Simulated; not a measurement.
**InSb: a line through a two-coordinate scan**

One line of a two-coordinate grid on InSb (Fm-3m, No. 225; 2 atoms in the cell): normal strain along x is varied, at amplitude of mode 4 (97 cm⁻¹) = −0.066 Å.

Method: DFT PBE, scalar-relativistic, plane waves, PAW.

## 1. The structure to begin with

Symmetry: Fm-3m, No. 225, cubic system. The conventional cell has a = 6.150 Å, b = 6.150 Å, c = 6.150 Å, α = 90.00°, β = 90.00°, γ = 90.00°. In (site symmetry m-3m) has 6 Sb at 3.08 Å as nearest neighbours. Sb (site symmetry m-3m) is surrounded by 6 In at 3.08 Å.

As a file:

```
In Sb
1.0
     0.00000    3.07518    3.07518
     3.07518    0.00000    3.07518
     3.07518    3.07518    0.00000
In Sb
1 1
Direct
  0.00000 0.00000 0.00000
  0.50000 0.50000 0.50000
```

It goes back to an entry of the Materials Project, which need not be the stable form.

This cell was relaxed beforehand with the same method: volume 29.08 Å³/atom, gap on the mesh none (metal).

## 2. The scan

The energy is mapped over a normal mode and a strain (zone-centre modes of the cell shown) (x along [1 0 0], y along [0 1 0], z along [0 0 1] of the conventional cell).

The axes are (1) amplitude of mode 4 (97 cm⁻¹), largest displacement in the unstrained cell: 7 values from −0.198 Å; (2) normal strain along x: 7 values from −7.00 %.

Nothing else is relaxed (the pattern is fixed in fractional coordinates). Energies count from the relaxed high-symmetry cell. Points are written as (first, second).

The modes come from a phonon run on the reference cell, made beforehand.

Displacement patterns for an amplitude of 1 (Å):

| atom | x1 | y1 | z1 |
| --- | --- | --- | --- |
| In1 | 1.000 | 0.000 | 0.000 |
| Sb2 | -0.943 | 0.000 | 0.000 |

## 3. Point (−0.066 Å, −7.00 %)

input.yaml reads:

```yaml
crystal:
  lattice:
    - [0.0, 3.0751837979, 3.0751837979]
    - [2.859920932, 0.0, 3.0751837979]
    - [2.859920932, 3.0751837979, 0.0]
  atoms:
    - { symbol: In, position: [0.0107310659, -0.0107310659, -0.0107310659] }
    - { symbol: Sb, position: [0.4898807529, 0.5101192471, 0.5101192471] }
basis:
  ecutwfc: 420
kpoints:
  mp_grid: { grid: [12, 12, 12] }
hamiltonian:
  xc: pbe
  pseudopotentials: { kind: paw, paw: { folder: soft_1 } }
scf:
  occupations: { method: gaussian, width: 0.15 }
output:
  forces: true
  stress: true
  eigenvalues: true
```

Run with:

```console
dft run input.yaml --threads 1 --pin off --max-ram 2048MiB --backend cpu --events-out ev --progress --plain --runs-dir out
```

Output (excerpt; [...] marks lines left out):

```text
Warning: RAYON_NUM_THREADS=1 ignored (pool sized by the plan → 1); use --threads N
[...]
Pseudopotentials: kind: paw
Pseudopotential: In, paw, valence charge 13, recommended cutoff 420 eV (normal), <dir>
Pseudopotential: Sb, paw, valence charge 15, recommended cutoff 420 eV (normal), <dir>
Functional definition: PBE
[...]
Crystal: 2 atoms, lattice volume = 54.091 Å³
Basis set: ecut = 420 eV, 1049 PW (Γ), exchange–correlation on 60×60×60 points (8 copies of the dense FFT grid, shifted against one another)
Bands: 18, of which v1, the nominal top of the filled ones, is band 14 counted from 1 (13 counted from 0)
Symmetry: 8 space group operations
Space group: I4mm (ITA 107), of the structure as read, at distance tolerance 3.8e-5 Å
k-points: 163 of 1728 (time reversal used)
[...]
SCF iter   1: F=—  HF=-12082.293520 eV  |F-HF|=—  |Δ(HF+E_count)|=         —  Δρ=1.73e-2  dr2=1.13e-1  ethr=3.10e-3  ⟨swp⟩=5.8  Hψ=15533  notcnv=0
[...]
SCF iter   8: F=-12082.284180 eV  HF=-12082.284180 eV  |F-HF|=2.24e-9  |Δ(HF+E_count)|=   1.84e-9  Δρ=2.88e-6  dr2=7.34e-9  ethr=3.57e-10  ⟨swp⟩=6.1  Hψ=13112  notcnv=0
[...]
SCF converged after 8 iterations
Free energy (F): -12082.284180 eV
[...]
E sigma→0 (E₀):  -12082.276506 eV
Entropy (-TS):   -0.015348 eV (-7.674 meV/atom)
Fermi energy:    10.462349 eV
[...]
--- Forces (eV/Å), atoms counted from 1 ---
  atom   1  In     0.86302465     0.00000000     0.00000000
  atom   2  Sb    -0.86302171     0.00000000     0.00000000
[...]
--- Stress (GPa, compression-positive) ---
       12.770436       0.000000       0.000000
        0.000000       1.543231      -0.000000
        0.000000      -0.000000       1.543231
  P = ⅓ Tr σ = 5.2856 GPa (52.856 kbar)
--- Band table (eV; the first three rows and the last of 163) ---
  k-point 0: bands = ["-18.2609", "-18.2319", "-18.2319", "-18.2255", "-18.2128", "-4.1090", "-4.0511", "-4.0511", "-4.0461", "-4.0105", "-0.9323", "9.8591", "10.5260", "10.6874", "10.6874", "15.8697", "15.8697", "16.7768"]
[...]
```

Run time: 25 s. Hardware: 1 thread of Arm Neoverse N1, shared host; peak memory 0.43 GiB.

On the map this point reads 174 meV.

## 4. Changing settings: eigensolver.kind davidson

input.yaml, as its differences from that of step 3:

```diff
@@ -17,5 +17,6 @@
   occupations: { method: gaussian, width: 0.15 }
+  eigensolver: { kind: davidson }
 output:
   forces: true
+  eigenvalues: true
   stress: true
-  eigenvalues: true
```

Run with:

```console
dft run input.yaml --threads 1 --pin off --max-ram 2048MiB --backend cpu --events-out ev --progress --plain --runs-dir out
```

Output (excerpt; [...] marks lines left out):

```text
Warning: RAYON_NUM_THREADS=1 ignored (pool sized by the plan → 1); use --threads N
[...]
Pseudopotentials: kind: paw
Pseudopotential: In, paw, valence charge 13, recommended cutoff 420 eV (normal), <dir>
Pseudopotential: Sb, paw, valence charge 15, recommended cutoff 420 eV (normal), <dir>
Functional definition: PBE
[...]
Crystal: 2 atoms, lattice volume = 54.091 Å³
Basis set: ecut = 420 eV, 1049 PW (Γ), exchange–correlation on 60×60×60 points (8 copies of the dense FFT grid, shifted against one another)
Bands: 18, of which v1, the nominal top of the filled ones, is band 14 counted from 1 (13 counted from 0)
Symmetry: 8 space group operations
Space group: I4mm (ITA 107), of the structure as read, at distance tolerance 3.8e-5 Å
k-points: 163 of 1728 (time reversal used)
[...]
SCF iter   1: F=—  HF=-12082.291607 eV  |F-HF|=—  |Δ(HF+E_count)|=         —  Δρ=1.73e-2  dr2=1.16e-1  ethr=4.35e-4  ⟨swp⟩=6.1  Hψ=18214  notcnv=0
[...]
SCF iter   8: F=-12082.284179 eV  HF=-12082.284180 eV  |F-HF|=4.87e-8  |Δ(HF+E_count)|=   1.46e-7  Δρ=1.08e-5  dr2=8.31e-8  ethr=1.73e-9  ⟨swp⟩=3.2  Hψ=6814  notcnv=0
[...]
SCF converged after 8 iterations
Free energy (F): -12082.284179 eV
[...]
E sigma→0 (E₀):  -12082.276506 eV
Entropy (-TS):   -0.015348 eV (-7.674 meV/atom)
Fermi energy:    10.462341 eV
[...]
--- Forces (eV/Å), atoms counted from 1 ---
  atom   1  In     0.86306981    -0.00000000     0.00000000
  atom   2  Sb    -0.86301690     0.00000000     0.00000000
[...]
--- Stress (GPa, compression-positive) ---
       12.770727       0.000000      -0.000000
        0.000000       1.543338      -0.000000
       -0.000000      -0.000000       1.543338
  P = ⅓ Tr σ = 5.2858 GPa (52.858 kbar)
--- Band table (eV; the first three rows and the last of 163) ---
  k-point 0: bands = ["-18.2607", "-18.2317", "-18.2317", "-18.2252", "-18.2125", "-4.1093", "-4.0514", "-4.0514", "-4.0464", "-4.0108", "-0.9323", "9.8591", "10.5260", "10.6874", "10.6874", "15.8697", "15.8697", "16.7767"]
[...]
```

Wall time 44 s (1 thread of Arm Neoverse N1, shared host); peak memory 0.37 GiB.

| run | ending | energy change | pressure (GPa) | gap (eV) | force (eV/Å) | cycles | time |
| --- | --- | --- | --- | --- | --- | --- | --- |
| step 3 | converged | 0 | 5.3 | 0.00 | 0.86 | 8 | 25 s |
| variant | converged | 0.0 meV/atom | 5.3 | 0.00 | 0.86 | 8 | 44 s |

Energy and cycle count are those of the reference, so the change (solver) left the result and the number of cycles as they were. Cost: 44 s against 25 s.

## 5. The run at (−0.066 Å, −4.67 %)

input.yaml, as its differences from that of step 3:

```diff
@@ -3,4 +3,4 @@
     - [0.0, 3.0751837979, 3.0751837979]
-    - [2.859920932, 0.0, 3.0751837979]
-    - [2.859920932, 3.0751837979, 0.0]
+    - [2.9315727145, 0.0, 3.0751837979]
+    - [2.9315727145, 3.0751837979, 0.0]
   atoms:
```

Run with:

```console
dft run input.yaml --threads 1 --pin off --max-ram 2048MiB --backend cpu --events-out ev --progress --plain --runs-dir out
```

Output (excerpt; [...] marks lines left out):

```text
[...]
SCF converged after 8 iterations
Free energy (F): -12082.370995 eV
[...]
E sigma→0 (E₀):  -12082.363411 eV
Entropy (-TS):   -0.015168 eV (-7.584 meV/atom)
Fermi energy:    10.077634 eV
[...]
--- Forces (eV/Å), atoms counted from 1 ---
  atom   1  In     0.63021078     0.00000000     0.00000000
  atom   2  Sb    -0.63021304     0.00000000     0.00000000
[...]
--- Stress (GPa, compression-positive) ---
        7.915252       0.000000       0.000000
        0.000000       0.849626       0.000000
        0.000000       0.000000       0.849626
  P = ⅓ Tr σ = 3.2048 GPa (32.048 kbar)
--- Band table (eV; the first three rows and the last of 163) ---
  k-point 0: bands = ["-18.6012", "-18.5810", "-18.5801", "-18.5801", "-18.5693", "-4.4112", "-4.3763", "-4.3689", "-4.3689", "-4.3452", "-1.1283", "9.6719", "9.9406", "10.2244", "10.2244", "15.6196", "15.6196", "16.4467"]
[...]
```

Run time: 26 s. Hardware: 1 thread of Arm Neoverse N1, shared host; peak memory 0.43 GiB.

That is 88 meV from the zero.

## 6. Grid point (−0.066 Å, −2.33 %)

input.yaml, as its differences from that of step 5:

```diff
@@ -3,4 +3,4 @@
     - [0.0, 3.0751837979, 3.0751837979]
-    - [2.9315727145, 0.0, 3.0751837979]
-    - [2.9315727145, 3.0751837979, 0.0]
+    - [3.0035320154, 0.0, 3.0751837979]
+    - [3.0035320154, 3.0751837979, 0.0]
   atoms:
```

Run with:

```console
dft run input.yaml --threads 1 --pin off --max-ram 2048MiB --backend cpu --events-out ev --progress --plain --runs-dir out
```

Output (excerpt; [...] marks lines left out):

```text
[...]
SCF converged after 8 iterations
Free energy (F): -12082.420842 eV
[...]
E sigma→0 (E₀):  -12082.412912 eV
Entropy (-TS):   -0.015858 eV (-7.929 meV/atom)
Fermi energy:    9.710349 eV
[...]
--- Forces (eV/Å), atoms counted from 1 ---
  atom   1  In     0.43811485     0.00000000     0.00000000
  atom   2  Sb    -0.43812080     0.00000000     0.00000000
[...]
--- Stress (GPa, compression-positive) ---
        3.978470       0.000000      -0.000000
        0.000000       0.326037       0.000000
        0.000000       0.000000       0.326037
  P = ⅓ Tr σ = 1.5435 GPa (15.435 kbar)
--- Band table (eV; the first three rows and the last of 163) ---
  k-point 0: bands = ["-18.9316", "-18.9225", "-18.9162", "-18.9162", "-18.9116", "-4.7153", "-4.6985", "-4.6823", "-4.6823", "-4.6712", "-1.3177", "9.3618", "9.5226", "9.7837", "9.7837", "15.3717", "15.3717", "16.0586"]
[...]
```

Wall time 26 s (1 thread of Arm Neoverse N1, shared host); peak memory 0.44 GiB.

On the map this point reads 38 meV.

## 7. The run at (−0.066 Å, 0.00 %)

input.yaml, as its differences from that of step 6:

```diff
@@ -3,4 +3,4 @@
     - [0.0, 3.0751837979, 3.0751837979]
-    - [3.0035320154, 0.0, 3.0751837979]
-    - [3.0035320154, 3.0751837979, 0.0]
+    - [3.0751837979, 0.0, 3.0751837979]
+    - [3.0751837979, 3.0751837979, 0.0]
   atoms:
```

Run with:

```console
dft run input.yaml --threads 1 --pin off --max-ram 2048MiB --backend cpu --events-out ev --progress --plain --runs-dir out
```

Output (excerpt; [...] marks lines left out):

```text
[...]
SCF converged after 8 iterations
Free energy (F): -12082.441238 eV
[...]
E sigma→0 (E₀):  -12082.432958 eV
Entropy (-TS):   -0.016560 eV (-8.280 meV/atom)
Fermi energy:    9.365817 eV
[...]
--- Forces (eV/Å), atoms counted from 1 ---
  atom   1  In     0.28190854     0.00000000    -0.00000000
  atom   2  Sb    -0.28191710     0.00000000     0.00000000
[...]
--- Stress (GPa, compression-positive) ---
        0.992006       0.000000       0.000000
        0.000000      -0.146090      -0.000000
        0.000000      -0.000000      -0.146090
  P = ⅓ Tr σ = 0.2333 GPa (2.333 kbar)
--- Band table (eV; the first three rows and the last of 163) ---
  k-point 0: bands = ["-19.2498", "-19.2489", "-19.2387", "-19.2385", "-19.2385", "-5.0155", "-5.0093", "-4.9875", "-4.9875", "-4.9853", "-1.5011", "8.8607", "9.3393", "9.3674", "9.3674", "15.1286", "15.1286", "15.4479"]
[...]
```

Wall time 25 s (1 thread of Arm Neoverse N1, shared host); peak memory 0.44 GiB.

Energy on the map's scale: 17 meV.

(Part 1 of 2 ends here.)
